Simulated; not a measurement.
# C₃H₅GaO: reading failed and doubtful runs

3 inputs were typed for C₃H₅GaO. Each is run as it stands; the log then has to tell whether the result can be used.

Program: an electronic-structure code, Gaussian basis. Level of theory: the settings change from run to run. These are calculated values, not measurements.

### Step 1. The relaxed structure

An earlier PBE0-D4 in a triple-zeta def2 set relaxation fixed the geometry.

SMILES `OC#C[CH2][GaH2]`, 10 atoms, charge 0, spin multiplicity 1.

Atoms are counted from 1 here; the program's logs count them from 0.

Bond lengths: O1–C2 1.309 Å, O1–H6 0.964 Å, C2–C3 1.202 Å, C3–C4 1.443 Å, C4–Ga5 1.987 Å, C4–H7 1.097 Å, C4–H8 1.096 Å, Ga5–H9 1.569 Å, Ga5–H10 1.574 Å. Angles: C2–O1–H6 109.9°, O1–C2–C3 175.2°, C2–C3–C4 177.0°, C3–C4–Ga5 113.2°, C3–C4–H7 111.8°, C3–C4–H8 111.8°, Ga5–C4–H7 106.8°, Ga5–C4–H8 106.9°, H7–C4–H8 105.8°, C4–Ga5–H9 120.4°, C4–Ga5–H10 118.3°, H9–Ga5–H10 121.3°.

Coordinates:

```xyz
10
C3H5GaO
O    -0.70500   -0.80570    2.98090
C    -0.41357   -0.70287    1.70905
C    -0.14958   -0.70954    0.53688
C     0.17027   -0.64292   -0.86889
Ga    0.39459    1.21612   -1.53397
H    -0.75752    0.07138    3.37705
H    -0.60688   -1.10951   -1.48602
H     1.09836   -1.17847   -1.10151
H     0.20970    2.43471   -0.56288
H     0.75962    1.42678   -3.05059
```

### Step 2. Try 1

in.yaml

```yaml
crystal:
  periodic: [true, true, true]
  atoms:
    - {symbol: O, position_ang: [-0.705000, -0.805696, 2.980904]}
    - {symbol: C, position_ang: [-0.413572, -0.702870, 1.709050]}
    - {symbol: C, position_ang: [-0.149580, -0.709543, 0.536876]}
    - {symbol: C, position_ang: [0.170267, -0.642915, -0.868891]}
    - {symbol: Ga, position_ang: [0.394586, 1.216115, -1.533973]}
    - {symbol: H, position_ang: [-0.757515, 0.071381, 3.377051]}
    - {symbol: H, position_ang: [-0.606882, -1.109507, -1.486024]}
    - {symbol: H, position_ang: [1.098362, -1.178473, -1.101510]}
    - {symbol: H, position_ang: [0.209697, 2.434706, -0.562880]}
    - {symbol: H, position_ang: [0.759616, 1.426783, -3.050593]}
basis:
  gaussian: {orbitals: "6-31G*"}
hamiltonian: {xc: {name: LC-wPBE}}
```

Launch:

```sh
$ dft run in.yaml --threads 4 --pin off --events-out ev --progress --plain --max-ram 10444MiB
```

What it wrote:

```text
Error: YAML parse error: error: line 2 column 3: crystal: missing field `lattice` (a structure is typed as `lattice` and `atoms`, a molecule's as `atoms` in Å alone, or read from a run's directory, `checkpoint`)
 --> <input>:2:3
  |
1 | crystal:
2 |   periodic: [true, true, true]
  |   ^ crystal: missing field `lattice` (a structure is typed as `lattice` and `atoms`, a molecule's as `atoms` in Å alone, or read from a run's directory, `checkpoint`)
3 |   atoms:
4 |     - {symbol: O, position_ang: [-0.705000, -0.805696, 2.980904]}
  |
```

Wall time 0.05 s (4 threads of AMD EPYC 9R45, shared host).

**Diagnosis.** The program refused the input. The molecule is marked periodic without a cell. To mend it, set periodic to false, or give a lattice.

### Step 3. Try 2

in.yaml

```yaml
crystal:
  periodic: [false, false, false]
  atoms:
    - {symbol: O, position_ang: [-0.696486, -0.891245, 2.873006]}
    - {symbol: C, position_ang: [-0.042585, -1.143793, 1.560225]}
    - {symbol: C, position_ang: [0.052159, -0.832501, -0.800796]}
    - {symbol: C, position_ang: [0.052159, -0.882501, -0.850796]}
    - {symbol: Ga, position_ang: [0.654171, 1.169195, -1.634347]}
    - {symbol: H, position_ang: [-0.672794, 0.194985, 3.580199]}
    - {symbol: H, position_ang: [-0.677138, -0.832833, -1.446046]}
    - {symbol: H, position_ang: [1.204046, -1.368917, -1.014898]}
    - {symbol: H, position_ang: [0.318242, 2.254678, -0.882564]}
    - {symbol: H, position_ang: [0.778367, 1.607364, -2.782307]}
basis:
  gaussian: {orbitals: def2-TZVPP, fitting: {mean_field: def2-universal-jkfit}}
total_charge: 1
magnetization: {spin_polarized: true, initial_magnetization: 1}
hamiltonian: {xc: {name: SPW92}}
output: {forces: true}
```

Same command.

What it wrote, cut to the lines that bear on the results:

```text
Functional definition: SPW92
  name "SPW92"
  cite "Dirac, Proc. Camb. Phil. Soc. 26, 376 (1930) doi:10.1017/S0305004100016108"
  cite "Slater, Phys. Rev. 81, 385 (1951) doi:10.1103/PhysRev.81.385"
  cite "Perdew & Wang, Phys. Rev. B 45, 13244 (1992) doi:10.1103/PhysRevB.45.13244"
[...]
658 factors; integrals over basis functions are off by at most 1.2e0 eV
[...]
mean field -52549.83980232 eV, -1931.1709931746 hartree, gradient 1.6e-5 eV, S^2 0.874332; 8 other end points of the search recorded, 1 dependent functions left out
[...]
reference -52549.83984750 eV, -1931.1709948349 hartree; 31, 30 occupied and 210, 211 virtual orbitals, 658 factors
Total energy: -52549.83984750 eV, -1931.1709948349 hartree
Atom 0 at    -0.696486    -0.891245     2.873006 Å, force     3.934328     1.637679    -4.776517 eV/Å
Atom 1 at    -0.042585    -1.143793     1.560225 Å, force    -4.369987     3.328137     5.389383 eV/Å
Atom 2 at     0.052159    -0.832501    -0.800796 Å, force    67.414397 66013.116535 66150.521944 eV/Å
Atom 3 at     0.052159    -0.882501    -0.850796 Å, force   -75.402269 -66005.325795 -66144.969606 eV/Å
Atom 4 at     0.654171     1.169195    -1.634347 Å, force    -1.427498   -10.581505     6.120582 eV/Å
Atom 5 at    -0.672794     0.194985     3.580199 Å, force     0.168188    -3.557896    -2.884790 eV/Å
Atom 6 at    -0.677138    -0.832833    -1.446046 Å, force     1.931701    -2.001722    -3.138275 eV/Å
Atom 7 at     1.204046    -1.368917    -1.014898 Å, force     7.690880    -0.407853    -1.027079 eV/Å
Atom 8 at     0.318242     2.254678    -0.882564 Å, force    -1.296150     2.206570     3.882565 eV/Å
Atom 9 at     0.778367     1.607364    -2.782307 Å, force     1.356410     1.585850    -9.118207 eV/Å
Dipole moment:    -0.178143     0.145735     1.184640 e Å
```

It took 15 s on 4 threads of AMD EPYC 9R45, shared host; peak memory 0.63 GiB.

**Diagnosis.** It ended without an error, which proves nothing about the input. One atom was put on top of another. The shortest distance is 0.07 Å (C3–C4), against 0.96 Å in the relaxed molecule. It also asks for charge 1 and multiplicity 2, another species or state than the molecule above. Its coordinates are also moved off the relaxed structure (shortest distance 0.07 Å, against 0.96 Å), and have to be restored too. Its energy is no property of the relaxed molecule. To mend it, restore the atom's position, and set charge and spin to those of the species named.

### Step 4. Try 3

in.yaml

```yaml
crystal:
  periodic: [false, false, false]
  atoms:
    - {symbol: O, position_ang: [-0.780091, -0.719093, 2.983839]}
    - {symbol: C, position_ang: [-0.400920, -0.729778, 1.556653]}
    - {symbol: C, position_ang: [-0.386502, -0.798503, 0.368530]}
    - {symbol: C, position_ang: [0.067168, -0.688619, -1.016301]}
    - {symbol: Ga, position_ang: [0.380486, 1.091072, -1.389593]}
    - {symbol: H, position_ang: [-0.647377, -1.321689, -0.894593]}
    - {symbol: H, position_ang: [-0.697377, -1.371689, -1.194593]}
    - {symbol: H, position_ang: [0.863025, -0.965044, -1.193381]}
    - {symbol: H, position_ang: [0.216915, 2.507662, -0.371174]}
    - {symbol: H, position_ang: [0.710542, 1.442231, -2.990159]}
basis:
  gaussian: {orbitals: def2-TZVPP}
magnetization: {spin_polarized: true, initial_magnetization: 2}
hamiltonian: {xc: {name: BLYP}, dispersion: d3bjatm}
accuracy: high
output: {forces: true}
```

The command is unchanged.

What it wrote, cut to the lines that bear on the results:

```text
Functional definition: BLYP
  name "BLYP"
  cite "Becke, Phys. Rev. A 38, 3098 (1988) doi:10.1103/PhysRevA.38.3098"
  cite "Lee, Yang & Parr, Phys. Rev. B 37, 785 (1988) doi:10.1103/PhysRevB.37.785"
[...]
3940 factors; integrals over basis functions are off by at most 5.1e-8 eV
[...]
mean field -57591.46440448 eV, -2116.4472799681 hartree, gradient 1.2e-8 eV, S^2 2.005716; 6 other end points of the search recorded, 0 dependent functions left out
[...]
reference -57591.46446399 eV, -2116.4472821548 hartree; 32, 30 occupied and 210, 212 virtual orbitals, 3940 factors
Total energy: -57591.89474536 eV, -2116.4630947036 hartree
Atom 0 at    -0.780091    -0.719093     2.983839 Å, force     2.257616    -0.060551    -7.537559 eV/Å
Atom 1 at    -0.400920    -0.729778     1.556653 Å, force    -2.759567     0.306904    12.916942 eV/Å
Atom 2 at    -0.386502    -0.798503     0.368530 Å, force     2.339488     2.082426    -0.975508 eV/Å
Atom 3 at     0.067168    -0.688619    -1.016301 Å, force    -5.945815    10.508756     5.884048 eV/Å
Atom 4 at     0.380486     1.091072    -1.389593 Å, force     1.190114     5.711742    -0.822956 eV/Å
Atom 5 at    -0.647377    -1.321689    -0.894593 Å, force    10.517214    10.233840   102.699331 eV/Å
Atom 6 at    -0.697377    -1.371689    -1.194593 Å, force   -20.471379   -20.534271  -108.593594 eV/Å
Atom 7 at     0.863025    -0.965044    -1.193381 Å, force    13.595333    -6.417222    -3.408444 eV/Å
Atom 8 at     0.216915     2.507662    -0.371174 Å, force    -0.346304    -1.437533    -0.850018 eV/Å
Atom 9 at     0.710542     1.442231    -2.990159 Å, force    -0.376700    -0.394092     0.687758 eV/Å
Dipole moment:    -0.087797    -0.776759    -0.654077 e Å
```

Wall time 10 s (4 threads of AMD EPYC 9R45, shared host); peak memory 1.6 GiB.

**Diagnosis.** It ended without an error, which proves nothing about the input. One atom was put on top of another. The shortest distance is 0.31 Å (H6–H7), against 0.96 Å in the relaxed molecule. It also asks for charge 0 and multiplicity 3, another species or state than the molecule above. Its coordinates are also moved off the relaxed structure (shortest distance 0.31 Å, against 0.96 Å), and have to be restored too. Its energy is no property of the relaxed molecule. Fix: restore the atom's position, and set charge and spin to those of the species named.

### Step 5. How the tries ended

```
try             level      ended                                           cause    time
  1    LC-wPBE/6-31G*    refused  the molecule is marked periodic without a cell  0.05 s
  2  SPW92/def2-TZVPP  converged              one atom was put on top of another    15 s
  3   BLYP/def2-TZVPP  converged              one atom was put on top of another    10 s
```

1 refused, 2 converged. A refusal costs next to no computing time. The dangerous case is the input that converges on a wrong geometry, charge, spin, basis or grid: often only a look at the input shows it.
